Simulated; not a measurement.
# MnI2 (001): surface energy and levels, part 2 of 2

The task, for MnI2: relax the bulk, then cut the (001) surface, relax it and get its surface energy and levels.

DFT PBEsol, scalar-relativistic, plane waves, PAW. The steps go on from the part before.

## (6) The slab as cut, atoms at the bulk's places

The COD entry's cell or inner coordinates are ideal or old and differ from later refinements, so a difference from it is no clean test against experiment.

The cell repeats along c, and a dipole correction in the vacuum removes the field between the copies.

Contents of input.yaml:

```yaml
crystal:
  lattice:
    - [4.0606809926, 0.0, 0.0]
    - [-2.0303404963, 3.5166528962, 0.0]
    - [0.0, 0.0, 21.9074071794]
  atoms:
    - { symbol: Mn, position: [0.0, 0.0, 0.3423499613], spin: 4.85 }
    - { symbol: I, position: [0.3333333333, 0.6666666667, 0.4171100222], spin: 0.12 }
    - { symbol: I, position: [0.6666666667, 0.3333333333, 0.5828899778], spin: 0.12 }
    - { symbol: Mn, position: [0.0, 0.0, 0.6576500387], spin: 4.85 }
basis:
  ecutwfc: 420
kpoints:
  mp_grid: { grid: [9, 9, 1] }
hamiltonian:
  xc: pbesol
scf:
  occupations: { method: gaussian, width: 0.05 }
output:
  forces: true
  stress: true
  eigenvalues: true
  populations: true
magnetization:
  spin_polarized: true
efield:
  axis: 3
  dipole_correction: true
```

The program printed, shortened:

```text
Warning: RAYON_NUM_THREADS=1 ignored (pool sized by the plan → 1); use --threads N
[...]
Pseudopotentials: kind: paw
Pseudopotential: Mn, paw, valence charge 15, recommended cutoff 420 eV (normal), Mn.paw
Pseudopotential: I, paw, valence charge 17, recommended cutoff 420 eV (normal), I.paw
Functional definition: PBEsol
[...]
Crystal: 4 atoms, lattice volume = 312.838 Å³
Basis set: ecut = 420 eV, 6073 PW (Γ), exchange–correlation on 60×60×300 points (8 copies of the dense FFT grid, shifted against one another)
Bands: 45, of which v1, the nominal top of the filled ones, is band 32 counted from 1 (31 counted from 0)
Symmetry: 6 space group operations
k-points: 12 of 81 (time reversal used)
[...]
Starting moments: Σ|m| = 9.94 μB on 4 of 4 sites
[...]
Fermi energy:    1.126393 eV
Dipole field:    D = 0.000109 V/Å  (p = 0.000188 e·Å, saw-weighted, corrected)
Work function:   Φ+ = 3.7243 eV   Φ− = 3.7267 eV
Levels:          The Fermi level and band energies are counted from a zero that moves with the ramp; work functions are not
[...]
--- Forces (eV/Å), atoms counted from 1 ---
  atom   1  Mn     0.00000000     0.00000000     0.48516228
  atom   2  I     -0.00000000     0.00000000    -0.45039087
  atom   3  I      0.00000000    -0.00000000     0.45036157
  atom   4  Mn    -0.00000000    -0.00000000    -0.48516023
[...]
--- Stress (GPa, compression-positive) ---
       -1.047353      -0.000000       0.000000
       -0.000000      -1.047353      -0.000000
        0.000000      -0.000000      -0.878507
  P = ⅓ Tr σ = -0.9911 GPa (-9.911 kbar)
--- Band table (eV; the first three rows and the last of 24) ---
[...]
--- Löwdin populations: 4 sites ---
  site symbol       q [e]    m [muB]
     0     Mn     14.3470     4.8802
     1      I     17.3885     0.2391
     2      I     17.3885     0.2391
     3     Mn     14.3470     4.8802
  spilling = 0.008265 (of n_electrons = 64.000000)
```

It took 71 s on 1 thread of an Arm CPU, shared host; peak memory 0.74 GiB.

This gives work function 3.72 eV.

By site:

```tsv
atom	moment in the atom's sphere (μB)	Löwdin electrons
Mn1	4.40	14.35
I2	0.12	17.39
I3	0.12	17.39
Mn4	4.40	14.35
```

The Löwdin counts miss 0.53 of the 64 electrons, which the atomic orbitals do not span, so they are no charges.

## (7) All atoms of the slab relaxed

Edit input.yaml of step 6 so:

```diff
@@ -20,3 +20,2 @@
   forces: true
-  stress: true
   eigenvalues: true
@@ -25,2 +24,6 @@
   spin_polarized: true
+relax:
+  adjacent_minimum: "off"
+  f_tol: 0.02
+  max_steps: 60
 efield:
@@ -28 +31,7 @@
   dipole_correction: true
+checkpoint:
+  read: start.run
+  write: ck
+  compress: false
+  write_wavefunctions: false
+  write_every: 100000
```

The program printed:

```text
Warning: RAYON_NUM_THREADS=1 ignored (pool sized by the plan → 1); use --threads N
[... 7 set-up lines as earlier in the session ...]
Crystal: 4 atoms, lattice volume = 312.838 Å³
Basis set: ecut = 420 eV, 6073 PW (Γ), exchange–correlation on 60×60×300 points (8 copies of the dense FFT grid, shifted against one another)
Bands: 45, of which v1, the nominal top of the filled ones, is band 32 counted from 1 (31 counted from 0)
[... 1 set-up line as earlier in the session ...]
k-points: 12 of 81 (time reversal used)
[... 7 set-up lines as earlier in the session ...]
Initial density: read from a saved state, or passed on in memory by an earlier SCF of this step, an earlier step, the calling program or the single point that the run made first
Stability of the state it starts from, as read at its close in the collinear treatment: not read negative (Ritz values of 1 − χ₀K, real part plus size of imaginary part, from 0.57 to 1.3, by its mixing steps under the symmetry group of the SCF that read it); its run was given moments
Starting moments: Σ|m| = 9.94 μB on 4 of 4 sites; this step starts from the density that it was given
[... 2 set-up lines as earlier in the session ...]
iter 1 solved again at ethr=3.00e-6 eV; its pass at ethr=3.10e-3 eV (dr2=1.92e-3 eV) is discarded
SCF iter   1: F=—  HF=-22598.298570 eV  |F-HF|=—  |Δ(HF+E_count)|=         —  Δρ=1.42e-6 (↑1.42e-6 ↓8.87e-7)  dr2=2.25e-8  dr2_m=1.01e-9  M=10.422 μB ∫|m|=10.430 μB  β_m=1.20  ethr=3.00e-6  p=-0.000 e·Å  D=-2.17e-6 V/Å  ΔV_dip=0.00 eV  dr2_dipole=8.20e-9  V_vac-E_F(+/−)=3.73/3.73 eV  ⟨swp⟩=3.5  Hψ=8170  notcnv=0
efield: sawtooth ramp at fractional position 0.9500 (placed from the atoms, in the widest stretch of the axis that holds none; the zero of the levels goes with the place), width 0.1000; the density the first Hamiltonian is built on has a dipole p = -0.000 e·Å; the dipole correction subtracts the counter field D = -2.17e-6 V/Å, which shifts the + side's vacuum level by +0.00 eV against the − side's; the planar-averaged density in the ramp window peaks in size at 1.2e-5 e/Å³
eigensolver tolerance schedule: the retry pair's looser diagonalisation over-reported the residual by 85455.61 of it (diagonalisation noise at an unbounded share of the residual, at the tolerance the schedule requests for it); recorded, not acted on — ethr = c·dr2/N_el stays at c = 1.0e-1
preconditioner: auto → LDOS  [metal: Δε(μ)=0.013 eV  Ē_g=7.656 eV  σ=0.050 eV  W_gap=0.15  n_scr=56 (ndim 8)  ℏωp=11.1 eV  f_vac=0.525  D(μ)=12.92/eV (n_scr^D=108)]
spin=Collinear: LDOS preconditioning applied to the charge; magnetization (m = ρ↑ − ρ↓) channel mixes plain (no charge-response kernel on spin).
SCF iter   2: F=—  HF=-22598.298595 eV  |F-HF|=—  |Δ(HF+E_count)|=   2.45e-5  Δρ=1.35e-6 (↑1.12e-6 ↓1.35e-6)  dr2=1.23e-8  dr2_m=3.44e-9  M=10.422 μB ∫|m|=10.430 μB  β_m=0.26  ethr=3.51e-11  p=-0.000 e·Å  D=-1.92e-6 V/Å  ΔV_dip=0.00 eV  dr2_dipole=3.30e-9  V_vac-E_F(+/−)=3.73/3.73 eV  ⟨swp⟩=11.8  Hψ=5635  notcnv=0
density mixer auto → msr1: a metal under ldos (density of states about μ 1.62 of a free-electron gas's, 56 screened modes)
iter 3 did not close the SCF: its close was put off until two iterations running show no level that it waits for move by more than its bar (scf_convergence_deferred on its scf_iter line)
SCF iter   3: F=-22598.298595 eV  HF=-22598.298595 eV  |F-HF|=2.04e-9  |Δ(HF+E_count)|=  2.51e-10  Δρ=1.08e-6 (↑7.81e-7 ↓1.08e-6)  dr2=4.83e-9  dr2_m=2.02e-9  M=10.422 μB ∫|m|=10.430 μB  β_m=0.63  ethr=1.92e-11  p=-0.000 e·Å  D=-1.75e-6 V/Å  ΔV_dip=0.00 eV  dr2_dipole=6.80e-11  V_vac-E_F(+/−)=3.73/3.73 eV  ⟨swp⟩=1.3  Hψ=2305  notcnv=0
SCF iter   4: F=-22598.298595 eV  HF=-22598.298595 eV  |F-HF|=7.30e-8  |Δ(HF+E_count)|=  6.33e-10  Δρ=1.81e-6 (↑2.69e-7 ↓1.81e-6)  dr2=5.44e-8  dr2_m=2.42e-9  M=10.422 μB ∫|m|=10.430 μB  ethr=7.54e-12  p=-0.000 e·Å  D=-1.53e-6 V/Å  ΔV_dip=0.00 eV  dr2_dipole=2.20e-8  V_vac-E_F(+/−)=3.73/3.73 eV  ⟨swp⟩=1.6  Hψ=2493  notcnv=0
SCF 1 converged in 4 iterations: F = -22598.298595 eV  dr2 = 5.44e-8
relax step   1: F+E_penalty+E_count = -22598.29859454 eV  Δ(F+E_penalty+E_count) = +0.000e0 eV  max|allowed force component| = 4.852e-1 eV/Å  Δτ_max = 0.0000 Å  (4 SCF iters, accepted)
[... from here on, the SCF cycles and remarks between the steps are left out ...]
relax step   2: F+E_penalty+E_count = -22598.41941722 eV  Δ(F+E_penalty+E_count) = -1.208e-1 eV  max|allowed force component| = 3.193e-1 eV/Å  Δτ_max = 0.1943 Å  (11 SCF iters, dr2 threshold 1.47e-5 eV, accepted)
relax step   3: F+E_penalty+E_count = -22598.51812008 eV  Δ(F+E_penalty+E_count) = -9.870e-2 eV  max|allowed force component| = 2.674e-1 eV/Å  Δτ_max = 0.0824 Å  (11 SCF iters, dr2 threshold 6.37e-6 eV, accepted)
relax step   4: F+E_penalty+E_count = -22598.54432443 eV  Δ(F+E_penalty+E_count) = -2.620e-2 eV  max|allowed force component| = 2.730e-1 eV/Å  Δτ_max = 0.1948 Å  (9 SCF iters, dr2 threshold 3.10e-5 eV, accepted)
relax step   5: F+E_penalty+E_count = -22598.58321218 eV  Δ(F+E_penalty+E_count) = -3.889e-2 eV  max|allowed force component| = 4.364e-2 eV/Å  Δτ_max = 0.1944 Å  (9 SCF iters, dr2 threshold 5.23e-5 eV, accepted)
relax step   6: F+E_penalty+E_count = -22598.58321630 eV  Δ(F+E_penalty+E_count) = -4.120e-6 eV  max|allowed force component| = 4.202e-2 eV/Å  Δτ_max = 0.0000 Å  (6 SCF iters, accepted)
relax step   7: F+E_penalty+E_count = -22598.58407453 eV  Δ(F+E_penalty+E_count) = -8.582e-4 eV  max|allowed force component| = 3.547e-2 eV/Å  Δτ_max = 0.1091 Å  (13 SCF iters, accepted)
relax step   8: F+E_penalty+E_count = -22598.58498089 eV  Δ(F+E_penalty+E_count) = -9.064e-4 eV  max|allowed force component| = 1.450e-2 eV/Å  Δτ_max = 0.0539 Å  (12 SCF iters, dr2 threshold 8.96e-7 eV, accepted)
relax step   9: F+E_penalty+E_count = -22598.58498090 eV  Δ(F+E_penalty+E_count) = -2.303e-9 eV  max|allowed force component| = 1.453e-2 eV/Å  Δτ_max = 0.0000 Å  (2 SCF iters, accepted)
SCF converged after 2 iterations
Stability not checked: this state was not tested for a lower state beside it, because the mixer in use, unlike msr1, does not test its closes by its own steps (another_mixer; see scf.mixing.algorithm and scf.lower_state_search)
Magnetization: 8.1729 μB (36.0864 up, 27.9136 down)
Absolute magnetization: 8.3802 μB (∫|ρ↑−ρ↓|, with the PAW one-centre terms)
Spin contamination: 0.2105 ħ² per cell (⟨S²⟩ above its minimum at these occupations)
Per-site moments (μB) at R_I (Å): [(3.742532192224109, 1.0709277420733097), (0.040126656994625774, 1.0709277420733097), (0.04012689845052917, 1.070929967258338), (3.7425380446809147, 1.070929967258338)]
Free energy (F): -22598.584981 eV
Harris-Foulkes:  -22598.584981 eV  (|F-HF|=8.20e-9)
Internal energy: -22598.583100 eV  (E = F + TS)
E sigma→0 (E₀):  -22598.584041 eV
Entropy (-TS):   -0.001881 eV (-0.470 meV/atom)
Fermi energy:    1.594368 eV
Dipole field:    D = -0.000017 V/Å  (p = -0.000030 e·Å, saw-weighted, corrected)
Work function:   Φ+ = 3.0969 eV   Φ− = 3.0965 eV
Levels:          The Fermi level and band energies are counted from a zero that moves with the ramp; work functions are not
--- Per-component energies (eV) ---
  E_band       = -1876.642475
  E_kinetic    = 987.689216
  E_local      = -46887.134041  (includes V_loc(G=0)·N_el)
  E_nonlocal   = 334.239843
  E_hartree    = 22842.865031
  E_xc         = -472.557434
  E_vxc        = -537.111248  (∫ρ·V_xc dr)
  E_paw        = -12032.872673  (= ΣΔE_a)
  E_vpaw       = -1460.044815  (= ΣTr[D̂ρ^β])
  E_aug_tail   = 0.000032  (compensation charges beyond the density's cutoff)
  E_efield     = 0.000000  (sawtooth field / dipole correction)
  E_vefield    = 0.000000  (∫n·V_field dr)
  E_ewald      = 12628.023341
  E_core_change = 1.163585  (= ΣΔE_core)
  E_smearing   = -0.001881  (= −TS)
  E_closure    = -0.000000  (closes the sum)
  Σ components = -22598.584981   (vs F -22598.584981, Δ=0.00e0)
--- Forces (eV/Å), atoms counted from 1 ---
  atom   1  Mn     0.00000000     0.00000000    -0.00971723
  atom   2  I      0.00000000     0.00000000     0.01452672
  atom   3  I     -0.00000000    -0.00000000    -0.01450029
  atom   4  Mn    -0.00000000    -0.00000000     0.00969563
  max |Σ_I F_I| component: 4.83e-6 eV/Å
--- Band table (eV; the first three rows and the last of 24) ---
  k-point 0 ↑: bands = ["-79.5400", "-79.5399", "-48.6662", "-48.6662", "-48.3688", "-48.3688", "-48.3687", "-48.3687", "-45.2778", "-45.2778", "-45.2775", "-45.2775", "-45.2747", "-45.2746", "-45.2654", "-45.2654", "-45.2654", "-45.2654", "-13.7272", "-13.5173", "-4.6921", "-3.7019", "-3.3815", "-3.3815", "-3.3390", "-3.3390", "-1.4173", "-1.4173", "-1.4126", "-1.4126", "-1.0957", "-1.0477", "0.7312", "0.7312", "0.8425", "0.8425", "1.1740", "1.9948", "3.6946", "3.7683", "4.5910", "4.9297", "5.8815", "6.4284", "6.4284"]
[... 3 lines left out ...]
--- Relaxed structure (9 steps of the walk, 9 accepted, 0 SCFs on fresh bases) ---
  F+E_penalty+E_count = -22598.58498090 eV   max|allowed force component| = 1.453e-2 eV/Å
  atoms:
    - { symbol: Mn, position: [5.541878930695767e-18, 1.1942637945772442e-31, 0.37010718024600076] }
    - { symbol: I, position: [0.3333333333333333, 0.6666666666666667, 0.4210153414578837] }
    - { symbol: I, position: [0.6666666666666667, 0.3333333333333333, 0.5789843719415585] }
    - { symbol: Mn, position: [-5.541821709343849e-18, -1.1548322782781485e-31, 0.6298931063545575] }
--- Löwdin populations: 4 sites ---
  site symbol       q [e]    m [muB]
     0     Mn     14.4256     4.0090
     1      I     17.2460     0.1399
     2      I     17.2460     0.1399
     3     Mn     14.4256     4.0090
  spilling = 0.010262 (of n_electrons = 64.000000)
```

Wall time 4.4 min (1 thread of an Arm CPU, shared host); peak memory 0.66 GiB.

Relaxation path:

```
step  energy from step 1 (eV/cell)  largest force component (eV/Å)
   1                        0.0000                          0.4852
   2                       -0.1208                          0.3193
   3                       -0.2195                          0.2674
   4                       -0.2457                          0.2730
   5                       -0.2846                          0.0436
   6                       -0.2846                          0.0420
   7                       -0.2855                          0.0355
   8                       -0.2864                          0.0145
   9                       -0.2864                          0.0145
```

Step 1 is the start.

From the log: work function 3.10 eV.

Plane-averaged electrostatic potential energy of an electron across the slab, counted from the Fermi level:

z (Å), V (eV) and a bar:
```
     2.34       3.10 ##############################
     2.63       3.10 ##############################
     2.92       3.10 ##############################
     3.51       3.09 ##############################
     3.80       3.09 ##############################
     4.09       3.09 ##############################
     4.38       3.08 ##############################
     4.67       3.07 ##############################
     5.26       3.03 ##############################
     5.55       2.98 ##############################
     5.84       2.89 #############################
     6.13       2.75 #############################
     6.43       2.50 ############################
     7.01       1.28 #########################
     7.30      -0.40 #####################
     7.59      -3.68 ############
     7.89      -6.64 #####
     8.18      -8.51 
     8.76      -7.68 ##
     9.06      -4.86 #########
     9.35      -3.80 ############
     9.64      -3.73 ############
     9.93      -2.44 ################
    10.52       2.04 ###########################
    10.81       2.65 #############################
    11.10       2.65 #############################
    11.39       2.04 ###########################
    11.98      -2.44 ################
    12.27      -3.73 ############
    12.56      -3.80 ############
    12.85      -4.86 #########
    13.14      -7.68 ##
    13.73      -8.51 
    14.02      -6.64 #####
    14.31      -3.68 ############
    14.60      -0.40 #####################
    14.90       1.28 #########################
    15.48       2.50 ############################
    15.77       2.75 #############################
    16.07       2.89 #############################
    16.36       2.98 ##############################
    16.65       3.03 ##############################
    17.23       3.07 ##############################
    17.53       3.08 ##############################
    17.82       3.09 ##############################
    18.11       3.09 ##############################
    18.40       3.09 ##############################
    18.99       3.10 ##############################
    19.28       3.10 ##############################
    19.57       3.10 ##############################
```

Site by site:

```tsv
atom	moment in the atom's sphere (μB)	Löwdin electrons
Mn1	3.74	14.43
I2	0.04	17.25
I3	0.04	17.25
Mn4	3.74	14.43
```

The Löwdin counts miss 0.66 of the 64 electrons, which the atomic orbitals do not span, so they are no charges.

## (8) Surface energy and levels of (001)

|  | as cut | relaxed |
| --- | --- | --- |
| gap of the slab on the mesh | none (metal or semimetal) | none (metal or semimetal) |
| work function | 3.72 eV | 3.10 eV |
| dipole along +c (e·Å/cell) | 0.000 | 0.000 |

How the layers moved (bottom to top):

```tsv
plane	atoms	spacing to the next, as cut (Å)	relaxed (Å)	change (%)	rumpling (Å)
1	Mn	1.638	1.115	-31.9	0.000
2	I	3.632	3.461	-4.7	0.000
3	I	1.638	1.115	-31.9	0.000
4	Mn				0.000
```

## (9) Results

What follows sums up all 2 parts. Changes of volume or cell count from the first structure of part 1.

```
                                                                     quantity                                                                       value
                                                           bulk: relaxed cell  a = 4.061 Å, b = 4.061 Å, c = 6.907 Å, α = 90.00°, β = 90.00°, γ = 120.00°
                                                   bulk: space group (0.01 Å)                                                             P-3m1 (No. 164)
                                                                 bulk: volume                                                               32.88 Å³/atom
bulk: formation energy (elements from runs with the same settings, not shown)                                                               -0.32 eV/atom
                                                           bulk: total moment                                                                5.00 μB/cell
                                               slab (001), cut with Mn on top                                                          not stoichiometric
                                     work function, (001), cut with Mn on top                                                                     3.10 eV
```

**Reading.** The bulk cell shrank by 3.5 % in volume on relaxing. The shape changed too: the edges of the input's cell moved by -2.4, -2.4, +1.3 %. The outermost spacing of (001) contracts by 31.9 %, and relaxation gains 0.165 J/m² a face. This cut is not stoichiometric (MnI); a surface energy would need chemical potentials. Though the bulk is gapped (0.83 eV), this slab has states at the Fermi level, from a polar cut or dangling bonds. Inner planes relax by over 3 % too, so the slab is too thin to hold a bulk-like region. Semilocal functionals without U can misjudge the magnetic state of such a compound. These runs have no spin-orbit coupling; with I it would split and shift bands. Layers here are held mostly by dispersion, which this level lacks, so their spacing and the stiffness across them are unreliable there.
